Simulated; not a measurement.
# Al3Ge2Ru: a trial structure relaxed, part 2 of 3

The task: take a trial cell of Al3Ge2Ru to zero force and stress.

DFT PBE, scalar-relativistic, plane waves, PAW. The steps go on from the part before.

### Step 4. Spin check on a coarse mesh

Contents of input.yaml:

```yaml
crystal:
  lattice:
    - [3.2337247207, 0.0, 0.0]
    - [0.0, 3.2337247207, 0.0]
    - [0.0, 0.0, 9.1037723508]
  atoms:
    - { symbol: Al, position: [0.0, 0.0, 0.0] }
    - { symbol: Al, position: [0.0, 0.0, 0.6461649384] }
    - { symbol: Al, position: [0.0, 0.0, 0.3538350616] }
    - { symbol: Ge, position: [0.5, 0.5, 0.8192108676] }
    - { symbol: Ge, position: [0.5, 0.5, 0.1807891324] }
    - { symbol: Ru, position: [0.5, 0.5, 0.5], spin: 1.0 }
basis:
  ecutwfc: 420
kpoints:
  mp_grid: { grid: [6, 6, 2] }
hamiltonian:
  xc: pbe
scf:
  occupations: { method: gaussian, width: 0.1 }
  lower_state_search: "off"
output:
  forces: true
  stress: true
  eigenvalues: true
  populations: true
magnetization:
  spin_polarized: true
```

Command:

```
$ dft run input.yaml --threads 1 --pin off --max-ram 2560MiB --backend cpu --events-out ev --progress --plain --runs-dir out
```

Output (excerpt; [...] marks lines left out):

```text
[...]
SCF converged after 20 iterations
Magnetization: 0.0001 μB (26.5000 up, 26.5000 down)
Absolute magnetization: 0.0001 μB (∫|ρ↑−ρ↓|, with the PAW one-centre terms)
Spin contamination: 0.0000 ħ² per cell (⟨S²⟩ above its minimum at these occupations)
[...]
        0.000000       0.000000      -0.158521
  P = ⅓ Tr σ = -0.2800 GPa (-2.800 kbar)
--- Band table (eV; the first three rows and the last of 40) ---
[...]
--- Löwdin populations: 6 sites ---
  site symbol       q [e]    m [muB]
     0     Al      2.7751     0.0000
     1     Al      2.8537    -0.0000
     2     Al      2.8537    -0.0000
     3     Ge     14.1155    -0.0000
     4     Ge     14.1155    -0.0000
     5     Ru     16.0116     0.0001
  spilling = 0.005188 (of n_electrons = 53.000000)
```

It took 13 s on 1 thread of Arm Neoverse V2, shared host; peak memory 0.41 GiB.

Site by site:

```tsv
atom	Löwdin electrons
Al1	2.77
Al2	2.85
Al3	2.85
Ge4	14.12
Ge5	14.12
Ru6	16.01
```

The Löwdin counts miss 0.27 of the 53 electrons, which the atomic orbitals do not span, so they are no charges.

The same cell is solved with trial moments on Ru. The largest site moment that stays is 0.00 μB and the cell's total 0.00 μB. The workflow keeps spin only above 0.25 μB on a site, so the next run goes without spin.

(Part 2 of 3 ends here.)
